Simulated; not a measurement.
# SmPb2: what a guessed cell relaxes into, part 3 of 4

The task: take a trial cell of SmPb2 to zero force and stress.

DFT PBE, scalar-relativistic, plane waves, PAW; 4f electrons in the core of a trivalent norm-conserving potential. The steps go on from the part before.

## (5) Changed: occupations.method tetrahedron, width left out

Contents of input.yaml:

```yaml
crystal:
  lattice:
    - [5.5111744614, 0.0, 0.0]
    - [-2.7555872307, 4.7728170883, 0.0]
    - [0.0, 0.0, 3.519018519]
  atoms:
    - { symbol: Sm, position: [0.0, 0.0, 0.0] }
    - { symbol: Pb, position: [0.6666666667, 0.3333333333, 0.5] }
    - { symbol: Pb, position: [0.3333333333, 0.6666666667, 0.5] }
basis:
  ecutwfc: 690
kpoints:
  mp_grid: { grid: [12, 12, 12] }
hamiltonian:
  xc: pbe
  pseudopotentials:
    kind: paw
    paw: { Sm: "pseudopotentials/pbe/nc/lanthanide_3plus/Sm.nc.paw" }
scf:
  occupations: { method: tetrahedron }
output:
  forces: true
  eigenvalues: true
  stress: true
```

On the command line:

```console
> dft run input.yaml --threads 1 --pin off --max-ram 2560MiB --backend cpu --events-out ev --progress --plain --runs-dir out
```

Log, shortened:

```text
Warning: output.forces, output.stress, relax.cell or npt_langevin: where a Kohn–Sham band that disperses or a degenerate level is filled in part under the method tetrahedron, the forces or the stress that this run publishes need not agree with its energy (scf.occupations.method in the [...]
Warning: RAYON_NUM_THREADS=1 ignored (pool sized by the plan → 1); use --threads N
Sm: read from a norm-conserving record beside PAW files; such a site has no one-centre terms, and under a hybrid no exact exchange with its core (scaled_semilocal), whatever hamiltonian.pseudopotentials.frozen_core_exchange says
[...]
Free energy (F): -24903.801457 eV
[...]
E sigma→0 (E₀):  -24903.801457 eV
Entropy (-TS):   -0.000044 eV (-0.015 meV/atom)
Fermi energy:    11.197309 eV
[...]
--- Forces (eV/Å), atoms counted from 1 ---
  atom   1  Sm     0.00000000     0.00000000     0.00000000
  atom   2  Pb    -0.00000000    -0.00000000    -0.00000000
  atom   3  Pb    -0.00000000     0.00000000     0.00000000
[...]
--- Stress (GPa, compression-positive) ---
       -0.043468       0.000000      -0.000000
        0.000000      -0.043468      -0.000000
       -0.000000      -0.000000       0.172296
  P = ⅓ Tr σ = 0.0285 GPa (0.285 kbar)
--- Band table (eV; the first three rows and the last of 133) ---
[... band rows left out ...]
[...]
```

Run time: 32 s. Hardware: 1 thread of Arm Neoverse V1, shared host; peak memory 0.67 GiB.

| run | ending | energy change | pressure (GPa) | gap (eV) | force (eV/Å) | cycles | time |
| --- | --- | --- | --- | --- | --- | --- | --- |
| step 4 | converged | 0 | 0.0 | 0.00 | 0.00 | - | 3.9 min |
| variant | converged | +0.3 meV/atom (σ→0) | 0.0 | 0.00 | 0.00 | 8 | 32 s |

Changing the smearing hardly moves the energy: +0.3 meV/atom.

## (6) The kicked end on a coarse mesh

The end of the kicked run is made exact in the group found at a tolerance of 0.05 Å and reduced to its primitive cell.

Contents of input.yaml:

```yaml
crystal:
  lattice:
    - [3.4984022056, 0.0, 0.0]
    - [0.1072587644, 5.9561654823, 0.0]
    - [0.1633238292, 0.6361937449, 8.9546408613]
  atoms:
    - { symbol: Sm, position: [0.0, 0.5, 0.5] }
    - { symbol: Sm, position: [0.0, 0.0, 0.0] }
    - { symbol: Pb, position: [0.5404716776, 0.4513809576, 0.1715607761] }
    - { symbol: Pb, position: [0.5182215691, 0.0616513462, 0.6709776239] }
    - { symbol: Pb, position: [0.4817784309, 0.9383486538, 0.3290223761] }
    - { symbol: Pb, position: [0.4595283224, 0.5486190424, 0.8284392239] }
basis:
  ecutwfc: 690
kpoints:
  mp_grid: { grid: [6, 4, 2] }
hamiltonian:
  xc: pbe
  pseudopotentials:
    kind: paw
    paw: { Sm: "pseudopotentials/pbe/nc/lanthanide_3plus/Sm.nc.paw" }
scf:
  occupations: { method: gaussian, width: 0.1 }
  lower_state_search: "off"
output:
  forces: true
  stress: true
  eigenvalues: true
```

On the command line:

```console
> dft run input.yaml --threads 1 --pin off --max-ram 2560MiB --backend cpu --events-out ev --progress --plain --runs-dir out
```

Log, shortened:

```text
Warning: RAYON_NUM_THREADS=1 ignored (pool sized by the plan → 1); use --threads N
Sm: read from a norm-conserving record beside PAW files; such a site has no one-centre terms, and under a hybrid no exact exchange with its core (scaled_semilocal), whatever hamiltonian.pseudopotentials.frozen_core_exchange says
[...]
[... 2 set-up lines as earlier in the session ...]
[...]
  atom   3  Pb    -0.02152654    -0.01639768     0.03818623
  atom   4  Pb     0.01815646     0.00707619     0.00115680
  atom   5  Pb    -0.01815646    -0.00707619    -0.00115680
  atom   6  Pb     0.02152654     0.01639768    -0.03818623
[...]
--- Stress (GPa, compression-positive) ---
       -0.162633      -0.129360      -0.111881
       -0.129360      -0.052703      -0.146975
       -0.111882      -0.146975       0.091089
  P = ⅓ Tr σ = -0.0414 GPa (-0.414 kbar)
--- Band table (eV; the first three rows and the last of 28) ---
[...]
```

It took 39 s on 1 thread of Arm Neoverse V1, shared host; peak memory 0.68 GiB.

Read-out: pressure 0.0 GPa, largest force 0.05 eV/Å, gap on this mesh none (metal). A cheap, loose relaxation comes first.

## (7) A loose first relaxation (after the kick)

Changes to input.yaml since step 6:

```diff
@@ -28 +28,6 @@
   eigenvalues: true
+relax:
+  adjacent_minimum: "off"
+  f_tol: 0.04
+  max_steps: 70
+  cell: { stress_tol: 0.4 }
```

On the command line:

```console
> dft run input.yaml --threads 1 --pin off --max-ram 2560MiB --backend cpu --events-out ev --progress --plain --runs-dir out
```

Log:

```text
Warning: RAYON_NUM_THREADS=1 ignored (pool sized by the plan → 1); use --threads N
Sm: read from a norm-conserving record beside PAW files; such a site has no one-centre terms, and under a hybrid no exact exchange with its core (scaled_semilocal), whatever hamiltonian.pseudopotentials.frozen_core_exchange says
[... 9 set-up lines as earlier in the session ...]
Crystal: 6 atoms, lattice volume = 186.588 Å³
Basis set: ecut = 690 eV, 7707 PW (Γ), exchange–correlation on 60×108×160 points (8 copies of the dense FFT grid, shifted against one another)
Bands: 47, of which v1, the nominal top of the filled ones, is band 39 counted from 1 (38 counted from 0)
Symmetry: 2 space group operations
Space group: P-1 (ITA 2), of the structure as read, at distance tolerance 5.7e-5 Å
k-points: 28 of 48
[... 7 set-up lines as earlier in the session ...]
SCF iter   1: F=—  HF=-49813.561355 eV  |F-HF|=—  |Δ(HF+E_count)|=         —  Δρ=5.73e-2  dr2=2.54e1  ethr=3.10e-3  ⟨swp⟩=7.9  Hψ=5907  notcnv=0
preconditioner: auto → Kerker (q_TF=auto, 2.359 Å⁻¹)  [metal: Δε(μ)=0.007 eV  Ē_g=11.722 eV  σ=0.100 eV  W_gap=0.04  n_scr=46 (ndim 8)  ℏωp=21.4 eV  f_vac=0.000  D(μ)=4.69/eV (n_scr^D=28)]
SCF iter   2: F=—  HF=-49809.039718 eV  |F-HF|=—  |Δ(HF+E_count)|=    4.52e0  Δρ=2.73e-2  dr2=6.16e0  ethr=3.10e-3  ⟨swp⟩=4.5  Hψ=3088  notcnv=0  defer=48
SCF iter   3: F=—  HF=-49807.679055 eV  |F-HF|=—  |Δ(HF+E_count)|=    1.36e0  Δρ=5.61e-3  dr2=9.12e-2  ethr=3.10e-3  ⟨swp⟩=4.4  Hψ=3227  notcnv=0  defer=59
SCF iter   4: F=—  HF=-49807.679017 eV  |F-HF|=—  |Δ(HF+E_count)|=   3.81e-5  Δρ=2.26e-3  dr2=1.28e-2  ethr=1.17e-4  ⟨swp⟩=2.8  Hψ=2982  notcnv=0  defer=58
SCF iter   5: F=—  HF=-49807.676965 eV  |F-HF|=—  |Δ(HF+E_count)|=   2.05e-3  Δρ=6.20e-4  dr2=1.36e-3  ethr=1.64e-5  ⟨swp⟩=2.5  Hψ=2367  notcnv=0  defer=58
SCF iter   6: F=—  HF=-49807.676848 eV  |F-HF|=—  |Δ(HF+E_count)|=   1.17e-4  Δρ=1.96e-4  dr2=1.71e-4  ethr=1.74e-6  ⟨swp⟩=2.1  Hψ=2231  notcnv=0  defer=58
SCF iter   7: F=—  HF=-49807.676844 eV  |F-HF|=—  |Δ(HF+E_count)|=   4.30e-6  Δρ=7.91e-5  dr2=1.49e-5  ethr=2.20e-7  ⟨swp⟩=2.5  Hψ=2406  notcnv=0  defer=58
SCF iter   8: F=—  HF=-49807.676861 eV  |F-HF|=—  |Δ(HF+E_count)|=   1.78e-5  Δρ=2.39e-5  dr2=2.99e-6  ethr=1.91e-8  ⟨swp⟩=2.9  Hψ=2664  notcnv=0  defer=59
SCF iter   9: F=—  HF=-49807.676861 eV  |F-HF|=—  |Δ(HF+E_count)|=   1.03e-7  Δρ=6.40e-6  dr2=1.36e-7  ethr=3.84e-9  ⟨swp⟩=2.0  Hψ=1897  notcnv=0  defer=59
SCF iter  10: F=-49807.676861 eV  HF=-49807.676861 eV  |F-HF|=1.04e-8  |Δ(HF+E_count)|=   9.05e-9  Δρ=1.63e-6  dr2=1.56e-8  ethr=1.28e-10  ⟨swp⟩=16.0  Hψ=8167  notcnv=0
SCF 1 converged in 10 iterations: F = -49807.676861 eV  dr2 = 1.56e-8
relax step   1: F+E_penalty+E_count = -49807.67686128 eV  Δ(F+E_penalty+E_count) = +0.000e0 eV  max|allowed force component| = 3.819e-2 eV/Å  Δτ_max = 0.0000 Å  P = -0.041 GPa  Ω = 186.588 Å³  (10 SCF iters, dr2 threshold 1.00e-7 eV, accepted)
[... 2 set-up lines as earlier in the session ...]
iter 1 solved again at ethr=1.20e-6 eV; its pass at ethr=3.10e-3 eV (dr2=9.37e-4 eV) is discarded
SCF iter   1: F=—  HF=-49807.676840 eV  |F-HF|=—  |Δ(HF+E_count)|=         —  Δρ=3.32e-6  dr2=2.73e-8  ethr=1.20e-6  ⟨swp⟩=4.4  Hψ=10732  notcnv=0
eigensolver tolerance schedule: the retry pair's looser diagonalisation over-reported the residual by 34368.05 of it (diagonalisation noise at an unbounded share of the residual, at the tolerance the schedule requests for it); recorded, not acted on — ethr = c·dr2/N_el stays at c = 1.0e-1
preconditioner: auto → Kerker (q_TF=auto, 2.359 Å⁻¹)  [metal: Δε(μ)=0.067 eV  Ē_g=15.332 eV  σ=0.100 eV  W_gap=0.37  n_scr=46 (ndim 8)  ℏωp=23.4 eV  f_vac=0.000  D(μ)=2.90/eV (n_scr^D=10)]
SCF iter   2: F=—  HF=-49807.676861 eV  |F-HF|=—  |Δ(HF+E_count)|=   2.14e-5  Δρ=1.34e-6  dr2=1.28e-8  ethr=3.49e-11  ⟨swp⟩=5.2  Hψ=4958  notcnv=0
SCF iter   3: F=—  HF=-49807.676861 eV  |F-HF|=—  |Δ(HF+E_count)|=  6.84e-10  Δρ=8.92e-7  dr2=6.28e-9  ethr=1.65e-11  ⟨swp⟩=1.7  Hψ=1487  notcnv=0
SCF iter   4: F=-49807.676861 eV  HF=-49807.676861 eV  |F-HF|=3.06e-10  |Δ(HF+E_count)|=  6.84e-10  Δρ=2.55e-7  dr2=4.48e-10  ethr=4.92e-12  ⟨swp⟩=9.5  Hψ=6584  notcnv=0
SCF 2 converged in 4 iterations: F = -49807.676861 eV  dr2 = 4.48e-10
relax step   2: F+E_penalty+E_count = -49807.67686129 eV  Δ(F+E_penalty+E_count) = -8.004e-9 eV  max|allowed force component| = 3.817e-2 eV/Å  Δτ_max = 0.0000 Å  P = -0.041 GPa  Ω = 186.588 Å³  stress off target by 3.23e-1 GPa  SCF on the basis re-selected at this cell (its energy is not comparable with the rows above)  (4 SCF iters)
basis re-selected at this cell: Δ(F+E_penalty+E_count) = -8.004e-9 eV, ΔP = +0.000 GPa vs the last step (what re-selecting the basis moved, of the pressure what is left beyond the Pulay correction that the steps carried, after the strain that the cell walked since its last selection, with what the two solves' SCF thresholds leave and, on support functions, any second-order correction that the steps lacked; it is no measure of the basis error at this ecutwfc). This SCF's stress stands 3.23e-1 GPa from its target on what of the cell is left free (relax.cell.stress_tol is 4.00e-1 GPa) and its largest allowed force component is 3.82e-2 eV/Å (relax.f_tol is 4.00e-2 eV/Å): within both
SCF converged after 4 iterations
Free energy (F): -49807.676861 eV
Harris-Foulkes:  -49807.676861 eV  (|F-HF|=3.06e-10)
Internal energy: -49807.662367 eV  (E = F + TS)
E sigma→0 (E₀):  -49807.669614 eV
Entropy (-TS):   -0.014494 eV (-2.416 meV/atom)
Fermi energy:    11.105888 eV
--- Per-component energies (eV) ---
  E_band       = -322.235963
  E_kinetic    = 1678.462031
  E_local      = -5162.543160  (includes V_loc(G=0)·N_el)
  E_nonlocal   = 1463.666311
  E_hartree    = 1975.898612
  E_xc         = -1424.867598
  E_vxc        = -902.374783  (∫ρ·V_xc dr)
  E_paw        = -41629.462274  (= ΣΔE_a)
  E_vpaw       = -1351.243369  (= ΣTr[D̂ρ^β])
  E_aug_tail   = -0.000004  (compensation charges beyond the density's cutoff)
  E_ewald      = -6708.816285
  E_smearing   = -0.014494  (= −TS)
  E_closure    = -0.000000  (closes the sum)
  Σ components = -49807.676861   (vs F -49807.676861, Δ=0.00e0)
--- Forces (eV/Å), atoms counted from 1 ---
  atom   1  Sm     0.00000000     0.00000000     0.00000000
  atom   2  Sm     0.00000000     0.00000000     0.00000000
  atom   3  Pb    -0.02152645    -0.01639129     0.03816713
  atom   4  Pb     0.01815705     0.00708422     0.00115604
  atom   5  Pb    -0.01815705    -0.00708422    -0.00115604
  atom   6  Pb     0.02152645     0.01639129    -0.03816713
  max |Σ_I F_I| component: 0.00e0 eV/Å
--- Stress (GPa, compression-positive) ---
       -0.162639      -0.129366      -0.111888
       -0.129366      -0.052691      -0.146978
       -0.111888      -0.146978       0.091109
  P = ⅓ Tr σ = -0.0414 GPa (-0.414 kbar)
--- Band table (eV; the first three rows and the last of 28) ---
  k-point 0: bands = ["-30.7487", "-30.7099", "-10.1989", "-10.1950", "-10.1853", "-10.1510", "-9.7262", "-9.6944", "-5.9632", "-5.9330", "-5.9140", "-5.8673", "-5.8345", "-5.7644", "-5.7512", "-5.7427", "-5.7296", "-5.7222", "-5.7116", "-5.7024", "-5.6773", "-5.6272", "-5.6196", "-5.6132", "-5.6110", "-5.6047", "-5.5966", "-5.5912", "0.2768", "1.6597", "2.1603", "4.0648", "7.6189", "7.8039", "7.9990", "8.4236", "10.1491", "11.0381", "11.3781", "11.9226", "12.1204", "13.0562", "13.6497", "13.7143", "14.1520", "14.2563", "14.2896"]
  k-point 1: bands = ["-30.7487", "-30.7099", "-10.1972", "-10.1954", "-10.1847", "-10.1535", "-9.7262", "-9.6944", "-5.9579", "-5.9294", "-5.9066", "-5.8913", "-5.8066", "-5.7824", "-5.7466", "-5.7442", "-5.7361", "-5.7313", "-5.7091", "-5.6926", "-5.6632", "-5.6418", "-5.6189", "-5.6151", "-5.6099", "-5.6097", "-5.5961", "-5.5862", "0.7155", "0.7701", "3.1510", "3.2923", "7.7401", "7.9379", "8.6723", "8.6766", "10.1114", "10.4134", "11.3767", "11.3888", "12.2046", "12.4319", "13.2737", "13.3276", "14.0217", "14.0336", "14.1750"]
  k-point 2: bands = ["-30.7487", "-30.7099", "-10.1983", "-10.1955", "-10.1857", "-10.1530", "-9.7263", "-9.6946", "-5.9662", "-5.9318", "-5.9230", "-5.8809", "-5.8671", "-5.8074", "-5.7459", "-5.7387", "-5.7141", "-5.7074", "-5.7019", "-5.6790", "-5.6749", "-5.6540", "-5.6445", "-5.6287", "-5.6078", "-5.6037", "-5.5617", "-5.5370", "0.5382", "1.8429", "1.9460", "3.4000", "6.7782", "8.0582", "8.9850", "9.5733", "9.8543", "10.8378", "11.0778", "11.8661", "12.1062", "13.2072", "13.3512", "13.7305", "13.8898", "14.0703", "14.2639"]
  k-point 27: bands = ["-30.7026", "-30.6635", "-10.3607", "-10.3382", "-10.1208", "-10.1166", "-10.1039", "-10.0698", "-5.9422", "-5.8834", "-5.8795", "-5.8401", "-5.8347", "-5.8102", "-5.8018", "-5.7913", "-5.7421", "-5.7401", "-5.7153", "-5.6879", "-5.6777", "-5.6755", "-5.5880", "-5.5434", "-5.5255", "-5.5170", "-5.4960", "-5.4948", "2.6724", "2.7326", "3.9824", "4.0811", "8.1894", "8.3102", "8.3421", "8.4103", "8.5910", "8.7328", "10.8698", "11.4891", "11.6841", "12.1034", "12.3613", "12.6050", "12.9175", "13.1333", "14.1324"]
--- Relaxed structure (1 steps of the walk, 1 accepted, 1 SCFs on fresh bases) ---
  F+E_penalty+E_count = -49807.67686129 eV   max|allowed force component| = 3.817e-2 eV/Å   (the final SCF, on the basis selected at the relaxed cell)
  cell:  # Å, volume = 186.5884 Å³
    - [3.4984022056, 0.0, 0.0]
    - [0.1072587644, 5.9561654823, 0.0]
    - [0.1633238292, 0.6361937449, 8.9546408613]
  atoms:
    - { symbol: Sm, position: [0.0, 0.5, 0.5] }
    - { symbol: Sm, position: [0.0, 0.0, 0.0] }
    - { symbol: Pb, position: [0.5404716776000001, 0.4513809576, 0.17156077610000003] }
    - { symbol: Pb, position: [0.5182215691, 0.06165134620000001, 0.6709776239] }
    - { symbol: Pb, position: [0.4817784309, 0.9383486538, 0.32902237610000007] }
    - { symbol: Pb, position: [0.4595283224, 0.5486190424000001, 0.8284392239] }
```

Run time: 78 s. Hardware: 1 thread of Arm Neoverse V1, shared host; peak memory 0.7 GiB.

The steps of the relaxation:

```csv
step,energy from step 1 (eV/cell),largest force component (eV/Å),pressure (GPa),volume (Å³)
1,0.0000,0.0382,-0.04,186.59
2,0.0000,0.0382,-0.04,186.59
```

Step 1 is the start. Step 2 repeats the geometry before it on a plane-wave basis chosen anew for that cell, so its energy need not be comparable with the rows above.

|  | before | after | change |
| --- | --- | --- | --- |
| a (Å) | 3.498 | 3.498 | 0.0 % |
| b (Å) | 5.957 | 5.957 | 0.0 % |
| c (Å) | 8.979 | 8.979 | 0.0 % |
| volume (Å³/atom) | 31.10 | 31.10 | 0.0 % |
| shortest distance (Å) | 3.111 | 3.111 | 0.0 % |
| space group (0.01 Å) | P-1 | P-1 | same |

The run keeps the 2 symmetry operations of the start, so it could not have lowered the symmetry.

(Part 3 of 4 ends here.)
